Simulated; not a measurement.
# RbAsF6: short molecular dynamics

The task, for RbAsF6: run short molecular dynamics at set temperatures.

Computed with an electronic-structure code (DFT PBEsol, scalar-relativistic, plane waves, PAW, unless a step's input says otherwise).

**1. Starting point**

Symmetry: R-3, No. 148, trigonal system. Conventional cell: a = 7.435 Å, b = 7.435 Å, c = 7.428 Å, α = 90.00°, β = 90.00°, γ = 120.00°. Rb (site symmetry -3) is surrounded by 12 F at 2.94 to 3.05 Å. As (site symmetry -3) has 6 F at 1.75 Å as nearest neighbours. F (site symmetry 1) is surrounded by 1 As at 1.75 Å.

Structure file:

```cif
data_structure
_symmetry_space_group_name_H-M 'P 1'
_symmetry_Int_Tables_number 1
_cell_length_a 4.9554
_cell_length_b 4.9554
_cell_length_c 4.9554
_cell_angle_alpha 97.213
_cell_angle_beta 97.213
_cell_angle_gamma 97.213
_cell_volume 118.53
loop_
_atom_site_label
_atom_site_type_symbol
_atom_site_fract_x
_atom_site_fract_y
_atom_site_fract_z
_atom_site_occupancy
Rb1 Rb 0.50000 0.50000 0.50000 1
As1 As 0.00000 0.00000 0.00000 1
F1 F 0.07741 0.71201 0.79961 1
F2 F 0.79961 0.07741 0.71201 1
F3 F 0.28799 0.20039 0.92259 1
F4 F 0.20039 0.92259 0.28799 1
F5 F 0.92259 0.28799 0.20039 1
F6 F 0.71201 0.79961 0.07741 1
```

Source of the structure: the Materials Project (structure only).

**2. A first look at the start**

Contents of input.yaml:

```yaml
crystal:
  lattice:
    - [3.7174588025, 2.1462758403, 2.4758804286]
    - [-3.7174588025, 2.1462758403, 2.4758804286]
    - [0.0, -4.2925516806, 2.4758804286]
  atoms:
    - { symbol: Rb, position: [0.5, 0.5, 0.5] }
    - { symbol: As, position: [0.0, 0.0, 0.0] }
    - { symbol: F, position: [0.0774148, 0.71201214, 0.79961164] }
    - { symbol: F, position: [0.79961164, 0.0774148, 0.71201214] }
    - { symbol: F, position: [0.28798786, 0.20038836, 0.9225852] }
    - { symbol: F, position: [0.20038836, 0.9225852, 0.28798786] }
    - { symbol: F, position: [0.9225852, 0.28798786, 0.20038836] }
    - { symbol: F, position: [0.71201214, 0.79961164, 0.0774148] }
basis:
  ecutwfc: 420
kpoints:
  mp_grid: { grid: [6, 6, 6] }
hamiltonian:
  xc: pbesol
scf:
  occupations: { method: gaussian, width: 0.1 }
output:
  forces: true
  stress: true
  eigenvalues: true
```

Started as:

```console
$ dft run input.yaml --threads 4 --pin off --max-ram 5120MiB --backend cpu --events-out ev --progress --plain --runs-dir out
```

What it wrote, cut to the lines that bear on the results:

```text
[...]
SCF converged after 6 iterations
Free energy (F): -12835.623753 eV
[...]
E sigma→0 (E₀):  -12835.623753 eV
Fermi energy:    3.585457 eV
[...]
--- Forces (eV/Å), atoms counted from 1 ---
  atom   1  Rb     0.00000000     0.00000000     0.00000000
  atom   2  As     0.00000000     0.00000000    -0.00000000
  atom   3  F      0.10750617     0.03626929    -0.10774081
  atom   4  F     -0.08516321     0.07496843    -0.10774081
  atom   5  F      0.02234296     0.11123772     0.10774081
  atom   6  F      0.08516321    -0.07496843     0.10774081
  atom   7  F     -0.10750617    -0.03626929     0.10774081
  atom   8  F     -0.02234296    -0.11123772    -0.10774081
[...]
--- Stress (GPa, compression-positive) ---
        1.557332      -0.000000       0.000000
        0.000000       1.557332      -0.000000
        0.000000      -0.000000       1.683867
  P = ⅓ Tr σ = 1.5995 GPa (15.995 kbar)
--- Band table (eV; the first three rows and the last of 40) ---
[...]
```

Wall time 2.3 s (4 threads of Intel Xeon Platinum 8375C at 2.90GHz (Ice Lake), shared host); peak memory 0.58 GiB.

The cell is taken as given, not relaxed at this level.

**3. Reference: the perfect supercell**

Contents of input.yaml:

```yaml
crystal:
  lattice:
    - [-3.7174588025, -2.1462758403, 4.9517608572]
    - [3.7174588025, -2.1462758403, 4.9517608572]
    - [0.0, 4.2925516806, 4.9517608572]
  atoms:
    - { symbol: Rb, position: [0.25, 0.25, 0.25] }
    - { symbol: Rb, position: [0.75, 0.75, 0.75] }
    - { symbol: As, position: [0.0, 0.0, 0.0] }
    - { symbol: As, position: [0.5, 0.5, 0.5] }
    - { symbol: F, position: [0.71710449, 0.08250715, 0.99490765] }
    - { symbol: F, position: [0.21710449, 0.58250715, 0.49490765] }
    - { symbol: F, position: [0.99490765, 0.71710449, 0.08250715] }
    - { symbol: F, position: [0.49490765, 0.21710449, 0.58250715] }
    - { symbol: F, position: [0.41749285, 0.50509235, 0.78289551] }
    - { symbol: F, position: [0.91749285, 0.00509235, 0.28289551] }
    - { symbol: F, position: [0.50509235, 0.78289551, 0.41749285] }
    - { symbol: F, position: [0.00509235, 0.28289551, 0.91749285] }
    - { symbol: F, position: [0.78289551, 0.41749285, 0.50509235] }
    - { symbol: F, position: [0.28289551, 0.91749285, 0.00509235] }
    - { symbol: F, position: [0.08250715, 0.99490765, 0.71710449] }
    - { symbol: F, position: [0.58250715, 0.49490765, 0.21710449] }
  symmetry: { detect: false }
basis:
  ecutwfc: 420
kpoints:
  mp_grid: { grid: [2, 2, 2], shift: [0.5, 0.5, 0.5] }
hamiltonian:
  xc: pbesol
scf:
  occupations: { method: gaussian, width: 0.1 }
output:
  forces: true
  stress: true
  eigenvalues: true
```

Started as:

```console
$ dft run input.yaml --threads 4 --pin off --max-ram 5120MiB --backend cpu --events-out ev --progress --plain --runs-dir out
```

What it wrote, cut to the lines that bear on the results:

```text
Warning: RAYON_NUM_THREADS=4 ignored (pool sized by the plan → 4); use --threads N
[...]
Pseudopotentials: kind: paw
Pseudopotential: Rb, paw, valence charge 9, recommended cutoff 420 eV (normal), Rb.paw
Pseudopotential: As, paw, valence charge 15, recommended cutoff 420 eV (normal), As.paw
Pseudopotential: F, paw, valence charge 7, recommended cutoff 420 eV (normal), F.paw
Functional definition: PBEsol
[...]
Crystal: 16 atoms, lattice volume = 237.051 Å³
Basis set: ecut = 420 eV, 4613 PW (Γ), exchange–correlation on 90×90×90 points (8 copies of the dense FFT grid, shifted against one another)
Bands: 82, of which v1, the nominal top of the filled ones, is band 66 counted from 1 (65 counted from 0)
Symmetry: 1 space group operations
k-points: 4 of 8 (time reversal used)
[...]
SCF iter   1: F=—  HF=-25671.310308 eV  |F-HF|=—  |Δ(HF+E_count)|=         —  Δρ=1.21e-2  dr2=2.10e-1  ethr=1.77e-3  ⟨swp⟩=6.0  Hψ=1516  notcnv=0  defer=2
[...]
SCF iter   6: F=-25671.246193 eV  HF=-25671.246193 eV  |F-HF|=9.05e-8  |Δ(HF+E_count)|=   4.59e-6  Δρ=5.36e-6  dr2=6.82e-8  ethr=7.58e-11  ⟨swp⟩=9.0  Hψ=1546  notcnv=0
[...]
SCF converged after 6 iterations
Free energy (F): -25671.246193 eV
[...]
E sigma→0 (E₀):  -25671.246193 eV
Fermi energy:    3.745154 eV
[...]
--- Forces (eV/Å), atoms counted from 1 ---
  atom   1  Rb     0.00000213     0.00000379    -0.00000039
  atom   2  Rb    -0.00000197    -0.00000725    -0.00000318
  atom   3  As     0.00000089    -0.00001308    -0.00001179
  atom   4  As    -0.00000704    -0.00000109    -0.00000554
  atom   5  F      0.10734037     0.03624887    -0.10776745
  atom   6  F      0.10732106     0.03624074    -0.10775207
  atom   7  F     -0.08505682     0.07483800    -0.10776654
  atom   8  F     -0.08504384     0.07482458    -0.10775560
[...]
--- Stress (GPa, compression-positive) ---
        1.557171      -0.000008      -0.000006
       -0.000007       1.557181      -0.000003
       -0.000006      -0.000003       1.678767
  P = ⅓ Tr σ = 1.5977 GPa (15.977 kbar)
--- Band table (eV) ---
[...]
```

Wall time 1.9 s (4 threads of Intel Xeon Platinum 8375C at 2.90GHz (Ice Lake), shared host); peak memory 0.7 GiB.

(Continued in part 2 of 2.)
